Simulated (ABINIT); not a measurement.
# NbRu (P1) in ABINIT: reference runs

Reference runs on NbRu: the cell as given.

All numbers are computed with ABINIT 10.8.3 (patched build); they aren't measurements. Logs are shortened: lines on timing, memory, paths and dates and some standing lists are left out, and cuts for length are marked. The log counts tension as positive stress, the text compression.

### Step 1. The crystal as given

The typed cell holds 2 atoms: a = 2.847 Å, b = 2.847 Å, c = 4.237 Å, α = 90.16°, β = 90.16°, γ = 70.21°.

The cell comes from a database or a generator and needn't be the stable form of this composition.

### Step 2. Single point, PBE

The input, run.abi:

```
# Pseudopotentials
pp_dirpath "./"
pseudos "Nb.GGA_PBE-JTH.xml, Ru.GGA_PBE-JTH.xml"

# Structure
structure "poscar:POSCAR"
natom 2
chkprim 0
chksymtnons 0
tolsym 1.0e-6

# Plane-wave basis
ecut 16.0
pawecutdg 32.0
pawxcdev 0

# k points
kptopt 1
ngkpt 10 10 6
nshiftk 1
shiftk 0.0 0.0 0.0

# Exchange and correlation
ixc 11

# Bands and occupations
nband 19
occopt 3
tsmear 0.05 eV

# SCF cycle
nstep 100
tolvrs 1.0e-9

# Output
iomode 3
prtwf 0
prtden 0
prteig 0
prtebands 0
enunit 2
```

The input, POSCAR:

```
NbRu
1.0
    2.3289332500     -1.6371250000      0.0000000000
    2.3289332500      1.6371250000      0.0000000000
   -0.0144865700      0.0000000000      4.2370870200
Nb Ru
1 1
Direct
    0.0123627700      0.0012259400      0.9919664100  Nb
    0.4876372300      0.4987740600      0.5080335900  Ru
```

Potentials or basis: JTH PAW PBE v2.0.

The run is started by

```
$ abinit run.abi > log 2>&1
```

run.abo:

```text
.Version 10.8.3 of ABINIT
 Symmetries : space group P1 (#  1); Bravais aP (primitive triclinic)
================================================================================
 Values of the parameters that define the memory need of the present run
     intxc =       0    ionmov =       0      iscf =      17    lmnmax =      18
     lnmax =       6     mgfft =      30  mpssoang =       3    mqgrid =    3001
     natom =       2  nloc_mem =       2    nspden =       1   nspinor =       1
    nsppol =       1      nsym =       1    n1xccc =       1    ntypat =       2
    occopt =       3   xclevel =       2
       mpw =         680          nfft =       12000          nkpt =         304
 PAW method is used; the additional fine FFT grid is defined by:
   mgfftf=        45    nfftf =     40500
================================================================================
================================================================================

--------------------------------------------------------------------------------
------------- Echo of variables that govern the present computation ------------
--------------------------------------------------------------------------------
 -outvars: echo values of preprocessed input variables --------
            acell      1.0000000000E+00  1.0000000000E+00  1.0000000000E+00 Bohr
              amu      9.29063800E+01  1.01070000E+02
          chkprim           0
      chksymtnons           0
             ecut      1.60000000E+01 Hartree
           enunit           2
                       outvar_i_n : Printing only first  50 k-points.
              ixc          11
                       outvar_i_n : Printing only first  50 k-points.
         kptrlatt       10    0    0      0   10    0      0    0    6
          kptrlen      4.80418850E+01
            natom           2
            nband          19
            ngfft          20      20      30
          ngfftdg          30      30      45
             nkpt         304
            nstep         100
             nsym           1
           ntypat           2
                       prtocc : prtvol=0, do not print more k-points.
           occopt           3
        pawecutdg      3.20000000E+01 Hartree
         pawxcdev           0
           prtden           0
        prtebands           0
           prteig           0
            prtwf           0
            rprim      4.4010460080E+00 -3.0937178839E+00  0.0000000000E+00
                       4.4010460080E+00  3.0937178839E+00  0.0000000000E+00
                      -2.7375649804E-02  0.0000000000E+00  8.0069340394E+00
          spgroup           1
           tolsym      1.00000000E-06
           tolvrs      1.00000000E-09
           tsmear      1.83746611E-03 Hartree
            typat      1  2
           useylm           1
                       outvars : Printing only first  50 k-points.
           xangst      1.7277007707E-02 -1.8232382814E-02  4.2030480001E+00
                       2.2899263873E+00  1.8232382814E-02  2.1525825299E+00
            xcart      3.2648812842E-02 -3.4454210141E-02  7.9426096142E+00
                       4.3273337205E+00  3.4454210141E-02  4.0677914449E+00
             xred      1.2362770000E-02  1.2259400000E-03  9.9196641000E-01
                       4.8763723000E-01  4.9877406000E-01  5.0803359000E-01
            znucl       41.00000   44.00000

================================================================================

 chkinp: Checking input parameters for consistency.

================================================================================
== DATASET  1 ==================================================================

--- !DatasetInfo
iteration_state: {dtset: 1, }
dimensions: {natom: 2, nkpt: 304, mband: 19, nsppol: 1, nspinor: 1, nspden: 1, mpw: 680, }
cutoff_energies: {ecut:  16.0, pawecutdg:  32.0, }
electrons: {nelect:   2.90000000E+01, charge:   0.00000000E+00, occopt:   3.00000000E+00, tsmear:   1.83746611E-03, }
meta: {optdriver: 0, ionmov: 0, optcell: 0, iscf: 17, paral_kgb: 0, }
...

 Exchange-correlation functional for the present dataset will be:
  GGA: Perdew-Burke-Ernzerhof functional - ixc=11
  J.P.Perdew, K.Burke, M.Ernzerhof, PRL 77, 3865 (1996)

 Real(R)+Recip(G) space primitive vectors, cartesian coordinates (Bohr,Bohr^-1):
 R(1)=  4.4010460 -3.0937179  0.0000000  G(1)=  0.1136094 -0.1616178  0.0003884
 R(2)=  4.4010460  3.0937179  0.0000000  G(2)=  0.1136094  0.1616178  0.0003884
 R(3)= -0.0273756  0.0000000  8.0069340  G(3)=  0.0000000  0.0000000  0.1248917
 Unit cell volume ucvol=  2.1803834E+02 bohr^3
 Angles (23,13,12)=  9.01602593E+01  9.01602593E+01  7.02106472E+01 degrees

 Coarse grid specifications (used for wave-functions):

 getcut: wavevector=  0.0000  0.0000  0.0000  ngfft=  20  20  30
         ecut(hartree)=     16.000   => boxcut(ratio)=   2.06642

 Fine grid specifications (used for densities):

 getcut: wavevector=  0.0000  0.0000  0.0000  ngfft=  30  30  45
         ecut(hartree)=     32.000   => boxcut(ratio)=   2.15797

--- Pseudopotential description ------------------------------------------------
- pspini: atom type   1  psp file is ./Nb.GGA_PBE-JTH.xml
 Pseudopotential format is: paw10
 basis_size (lnmax)=  6 (lmn_size= 18), orbitals=   0   0   1   1   2   2
 Spheres core radius: rc_sph= 2.22094190
 Shapefunction is BESSEL type: shapef(r,l)=aa(1,l)*jl(q(1,l)*r)+aa(2,l)*jl(q(2,l)*r)
 Radius for shape functions =  1.90969629
 Compensation charge density is not taken into account in XC energy/potential

- pspini: atom type   2  psp file is ./Ru.GGA_PBE-JTH.xml
 Pseudopotential format is: paw10
 basis_size (lnmax)=  6 (lmn_size= 18), orbitals=   0   0   1   1   2   2
 Spheres core radius: rc_sph= 2.21046734
 Shapefunction is SIN type: shapef(r)=[sin(pi*r/rshp)/(pi*r/rshp)]**2
 Radius for shape functions =  2.00219127
 Compensation charge density is not taken into account in XC energy/potential

   1.38674105E+03                                ecore*ucvol(ha*bohr**3)
--------------------------------------------------------------------------------

================================================================================

--- !BeginCycle
iteration_state: {dtset: 1, }
solver: {iscf: 17, nstep: 100, nline: 4, wfoptalg: 10, }
tolerances: {tolvrs: 1.00E-09, }
...

     iter   Etot(hartree)      deltaE(h)  residm     nres2
 ETOT  1  -152.32249086376    -1.523E+02 4.967E+00 8.070E+00
 ETOT  2  -153.25552107901    -9.330E-01 1.301E-01 7.239E+00
 ETOT  3  -153.25391725636     1.604E-03 8.828E-02 1.325E+01
 ETOT  4  -153.23088781487     2.303E-02 2.011E-02 1.745E+00
 ETOT  5  -153.22845249286     2.435E-03 9.984E-03 1.814E-01
 ETOT  6  -153.22814724752     3.052E-04 3.243E-03 2.137E-02
 ETOT  7  -153.22814268469     4.563E-06 4.510E-03 6.063E-03
 ETOT  8  -153.22813163259     1.105E-05 2.846E-03 2.123E-04
 ETOT  9  -153.22813193794    -3.053E-07 4.590E-03 2.601E-05
 ETOT 10  -153.22813184602     9.192E-08 1.858E-03 6.335E-07
 ETOT 11  -153.22813184937    -3.346E-09 2.445E-03 8.635E-08
 ETOT 12  -153.22813184938    -1.469E-11 7.636E-04 3.049E-08
 ETOT 13  -153.22813184934     4.147E-11 5.723E-04 9.294E-10

 At SCF step   13       nres2   =  9.29E-10 < tolvrs=  1.00E-09 =>converged.

 Cartesian components of stress tensor (hartree/bohr^3)
  sigma(1 1)=  1.04149284E-04  sigma(3 2)= -6.17513605E-06
  sigma(2 2)=  6.42417061E-05  sigma(3 1)=  2.11037883E-06
  sigma(3 3)=  7.47459606E-05  sigma(2 1)= -1.77086065E-06

--- !ResultsGS
iteration_state: {dtset: 1, }
comment   : Summary of ground state results
lattice_vectors:
- [  4.4010460,  -3.0937179,   0.0000000, ]
- [  4.4010460,   3.0937179,   0.0000000, ]
- [ -0.0273756,   0.0000000,   8.0069340, ]
lattice_lengths: [   5.37962,    5.37962,    8.00698, ]
lattice_angles: [ 90.160,  90.160,  70.211, ] # degrees, (23, 13, 12)
lattice_volume:   2.1803834E+02
convergence: {deltae:  4.147E-11, res2:  9.294E-10, residm:  5.723E-04, diffor: null, }
etotal    :  -1.53228132E+02
entropy   :   0.00000000E+00
fermie    :   5.14671447E-01
cartesian_stress_tensor: # hartree/bohr^3
- [  1.04149284E-04,  -1.77086065E-06,   2.11037883E-06, ]
- [ -1.77086065E-06,   6.42417061E-05,  -6.17513605E-06, ]
- [  2.11037883E-06,  -6.17513605E-06,   7.47459606E-05, ]
pressure_GPa:  -2.3844E+00
xred      :
- [  1.2363E-02,   1.2259E-03,   9.9197E-01, Nb]
- [  4.8764E-01,   4.9877E-01,   5.0803E-01, Ru]
cartesian_forces: # hartree/bohr
- [ -3.48173264E-03,   2.50761570E-03,   1.17034622E-02, ]
- [  3.48173264E-03,  -2.50761570E-03,  -1.17034622E-02, ]
force_length_stats: {min:   1.24652167E-02, max:   1.24652167E-02, mean:   1.24652167E-02, }
...

 Integrated electronic density in atomic spheres:
 ------------------------------------------------
 Atom  Sphere_radius  Integrated_density
    1        2.22094         10.16449283
    2        2.21047         13.68690240

================================================================================

 ----iterations are completed or convergence reached----

 Mean square residual over all n,k,spin=   72.386E-08; max=  57.226E-05
 reduced coordinates (array xred) for    2 atoms
       0.012362770000      0.001225940000      0.991966410000
       0.487637230000      0.498774060000      0.508033590000
 rms dE/dt=  5.5944E-02; max dE/dt=  9.3615E-02; dE/dt below (all hartree)
    1       0.023105144673      0.007617017270     -0.093993696411
    2      -0.023057097456     -0.007513802771      0.093614633311

 cartesian coordinates (angstrom) at end:
    1      0.01727700770749    -0.01823238281375     4.20304800008700
    2      2.28992638729251     0.01823238281375     2.15258252991300

 cartesian forces (hartree/bohr) at end:
    1     -0.00348173264144     0.00250761569513     0.01170346223735
    2      0.00348173264144    -0.00250761569513    -0.01170346223735
 frms,max,avg= 7.1967962E-03 1.1703462E-02  -8.592E-06 -4.458E-06  2.364E-05 h/b

 cartesian forces (eV/Angstrom) at end:
    1     -0.17903789094397     0.12894678356703     0.60181622528365
    2      0.17903789094397    -0.12894678356703    -0.60181622528365
 frms,max,avg= 3.7007414E-01 6.0181623E-01  -4.418E-04 -2.292E-04  1.216E-03 e/A
 length scales=  1.000000000000  1.000000000000  1.000000000000 bohr
              =  0.529177210544  0.529177210544  0.529177210544 angstroms
 Fermi (or HOMO) energy (hartree) =   0.51467   Average Vxc (hartree)=  -0.46569
 Eigenvalues (hartree) for nkpt= 304  k points:
 kpt#   1, nband= 19, wtk=  0.00167, kpt=  0.0000  0.0000  0.0000 (reduced coord)
  -2.15583   -1.50813   -1.05618   -1.04993   -1.04259   -0.63006   -0.61023   -0.60352
   0.25771    0.32480    0.38537    0.42352    0.45572    0.49233    0.50631    0.54056
   0.61019    0.61934    0.62505
      occupation numbers for kpt#   1
   2.00000    2.00000    2.00000    2.00000    2.00000    2.00000    2.00000    2.00000
   2.00000    2.00000    2.00000    2.00000    2.00000    1.99999    1.97905    0.00000
   0.00000    0.00000    0.00000
 prteigrs : prtvol=0 or 1, do not print more k-points.

 Fermi (or HOMO) energy (eV) =  14.00492   Average Vxc (eV)= -12.67213
 Eigenvalues (   eV  ) for nkpt= 304  k points:
 kpt#   1, nband= 19, wtk=  0.00167, kpt=  0.0000  0.0000  0.0000 (reduced coord)
 -58.66311  -41.03823  -28.74013  -28.57007  -28.37027  -17.14475  -16.60521  -16.42271
   7.01264    8.83821   10.48646   11.52467   12.40091   13.39698   13.77752   14.70949
  16.60420   16.85320   17.00858
 prteigrs : prtvol=0 or 1, do not print more k-points.

--- !EnergyTerms
iteration_state     : {dtset: 1, }
comment             : Components of total free energy in Hartree
kinetic             :  2.47129903570706E+01
hartree             :  2.49247216457627E+01
xc                  : -1.04966922559883E+01
Ewald energy        : -1.27563433834953E+02
psp_core            :  6.36007896913233E+00
local_psp           : -9.21814829684159E+01
PAW spherical_terms :  2.10163781630249E+01
internal            : -1.53227439924366E+02
'-kT*entropy'       : -7.03184561464056E-04
total_energy        : -1.53228143108928E+02
total_energy_eV     : -4.16955018589149E+03
...

--- !EnergyTermsDC
iteration_state     : {dtset: 1, }
comment             : '"Double-counting" decomposition of free energy'
band_energy         : -1.19959845483401E+01
Ewald energy        : -1.27563433834953E+02
psp_core            :  6.36007896913233E+00
xc_dc               : -2.25667109506924E+01
PAW spherical_terms :  2.53862170007454E+00
internal            : -1.53227428664778E+02
'-kT*entropy'       : -7.03184561464056E-04
total_energy_dc     : -1.53228131849340E+02
total_energy_dc_eV  : -4.16954987950248E+03
...

--- !EnergyTermsWithPAWCore
iteration_state     : {dtset: 1, }
comment             : 'Components of total free energy, including PAW core contributions'
Total energy        : -8.35108038057949E+03
Total energy DC     : -8.35108036931990E+03
Total energy (eV)   : -2.27244473807182E+05
Total energy DC (eV): -2.27244473500793E+05
...

 Cartesian components of stress tensor (hartree/bohr^3)
  sigma(1 1)=  1.04149284E-04  sigma(3 2)= -6.17513605E-06
  sigma(2 2)=  6.42417061E-05  sigma(3 1)=  2.11037883E-06
  sigma(3 3)=  7.47459606E-05  sigma(2 1)= -1.77086065E-06

-Cartesian components of stress tensor (GPa)         [Pressure= -2.3844E+00 GPa]
- sigma(1 1)=  3.06417771E+00  sigma(3 2)= -1.81678775E-01
- sigma(2 2)=  1.89005625E+00  sigma(3 1)=  6.20894889E-02
- sigma(3 3)=  2.19910209E+00  sigma(2 1)= -5.21005191E-02

== END DATASET(S) ==============================================================
================================================================================

 -outvars: echo values of variables after computation  --------
            acell      1.0000000000E+00  1.0000000000E+00  1.0000000000E+00 Bohr
           etotal     -1.5322813185E+02
            fcart     -3.4817326414E-03  2.5076156951E-03  1.1703462237E-02
                       3.4817326414E-03 -2.5076156951E-03 -1.1703462237E-02
            rprim      4.4010460080E+00 -3.0937178839E+00  0.0000000000E+00
                       4.4010460080E+00  3.0937178839E+00  0.0000000000E+00
                      -2.7375649804E-02  0.0000000000E+00  8.0069340394E+00
           strten      1.0414928351E-04  6.4241706133E-05  7.4745960630E-05
                      -6.1751360488E-06  2.1103788329E-06 -1.7708606492E-06
           xangst      1.7277007707E-02 -1.8232382814E-02  4.2030480001E+00
                       2.2899263873E+00  1.8232382814E-02  2.1525825299E+00
             xred      1.2362770000E-02  1.2259400000E-03  9.9196641000E-01
                       4.8763723000E-01  4.9877406000E-01  5.0803359000E-01
 Calculation completed.
```

Run time: 2 min. Hardware: 1 thread of Arm Neoverse V1, shared host; peak memory 0.2 GiB.

Results:

| Property | Result |
| --- | --- |
| Free energy | -4169.5499 eV |
| Pressure | -2.4 GPa |
| Largest force | 0.641 eV/Å |
| Band gap on the k mesh | none (metal or under the smearing width) |
| Valence electrons inside the program's atomic spheres | Nb 10.16; Ru 13.69 |

Forces in eV/Å, atoms in the order of the input:
```
Nb  -0.179  0.129  0.602
Ru   0.179 -0.129 -0.602
```

Stress tensor (GPa, compression positive):
```
-3.06  0.05 -0.06
 0.05 -1.89  0.18
-0.06  0.18 -2.20
```

### Step 3. Single point, PBE

The input, run.py:

```python
import json, os
import numpy as np
from ase.units import GPa
from ase.calculators.abinit import Abinit, AbinitProfile
from ase.io import read

atoms = read('NbRu.cif')

profile = AbinitProfile(command='abinit', pp_paths=[os.path.abspath('pseudos')])
params = dict(
    pps='pawxml', xc='PBE',
    chksymtnons=0,
    tolsym=1e-06,
    ecut=435.3822,
    pawecutdg=870.7644,
    pawxcdev=0,
    kptopt=1,
    ngkpt=[10, 10, 6],
    nshiftk=1,
    shiftk=[0.0, 0.0, 0.0],
    ixc=11,
    nband=19,
    occopt=3,
    tsmear=0.05,
    nstep=100,
    tolvrs=1e-09,
    prtwf=0,
    prtden=0,
)

atoms.calc = Abinit(profile=profile, directory='run', **params)
energy = atoms.get_potential_energy()
forces = atoms.get_forces()
stress = atoms.get_stress()
print(f'energy {energy:.6f} eV')
print('forces (eV/A)')
print(np.round(forces, 5))
print('stress (GPa, Voigt, tension positive)', np.round(stress / GPa, 4))
json.dump(dict(energy=energy, forces=forces.tolist(), stress=stress.tolist(), cell=atoms.cell.tolist(), frac=atoms.get_scaled_positions(wrap=False).tolist()), open('results.json', 'w'))
```

The input, NbRu.cif:

```cif
data_NbRu
_cell_length_a 2.84677157
_cell_length_b 2.84677157
_cell_length_c 4.23711178
_cell_angle_alpha 90.16025931
_cell_angle_beta 90.16025931
_cell_angle_gamma 70.21064719
_space_group_name_H-M_alt 'P1'
_space_group_name_Hall 'P 1'
_space_group_IT_number 1
loop_
_space_group_symop_operation_xyz
'x,y,z'
loop_
_atom_site_label
_atom_site_type_symbol
_atom_site_symmetry_multiplicity
_atom_site_Wyckoff_symbol
_atom_site_fract_x
_atom_site_fract_y
_atom_site_fract_z
_atom_site_occupancy
Nb1 Nb 1 a 0.0123627700 0.0012259400 0.9919664100 1
Ru1 Ru 1 a 0.4876372300 0.4987740600 0.5080335900 1
```

Potentials or basis: JTH PAW PBE v2.0.

The run is started by

```
$ python run.py
```

It took 2 min on 1 thread of Arm Neoverse V1, shared host; peak memory 0.2 GiB.

It converged, with:

```
Free energy                                           : -4169.5499 eV
Pressure                                              : -2.4 GPa
Largest force                                         : 0.641 eV/Å
Band gap on the k mesh                                : none (metal or under the smearing width)
Valence electrons inside the program's atomic spheres : Nb 10.16; Ru 13.69
```

Forces in eV/Å, atoms in the order of the input:
```
Nb  -0.221  0.003  0.602
Ru   0.221 -0.003 -0.602
```

Stress tensor (GPa, compression positive):
```
-2.72 -0.53 -0.16
-0.53 -2.23  0.11
-0.16  0.11 -2.20
```

Levels at points of the mesh, in eV from the Fermi level:
```tsv
k point	band 13	band 14	band 15	band 16	band 17	band 18
(0.00, 0.00, 0.00)	-1.60	-0.61	-0.23	0.70	2.60	2.85
(0.50, 0.00, 0.00)	-1.97	-1.45	-0.66	0.14	2.30	3.42
(0.00, 0.50, 0.00)	-2.03	-1.44	-0.66	0.14	2.32	3.45
(0.50, 0.50, 0.00)	1.02	1.20	1.60	2.48	3.55	4.34
(0.00, 0.00, 0.50)	-1.51	-0.92	-0.71	-0.37	-0.06	1.98
(0.50, 0.00, 0.50)	-0.16	0.54	1.19	1.86	2.25	3.04
(0.00, 0.50, 0.50)	-0.16	0.53	1.21	1.85	2.23	3.03
(0.50, 0.50, 0.50)	-1.99	-1.04	0.05	1.25	1.62	5.32
```
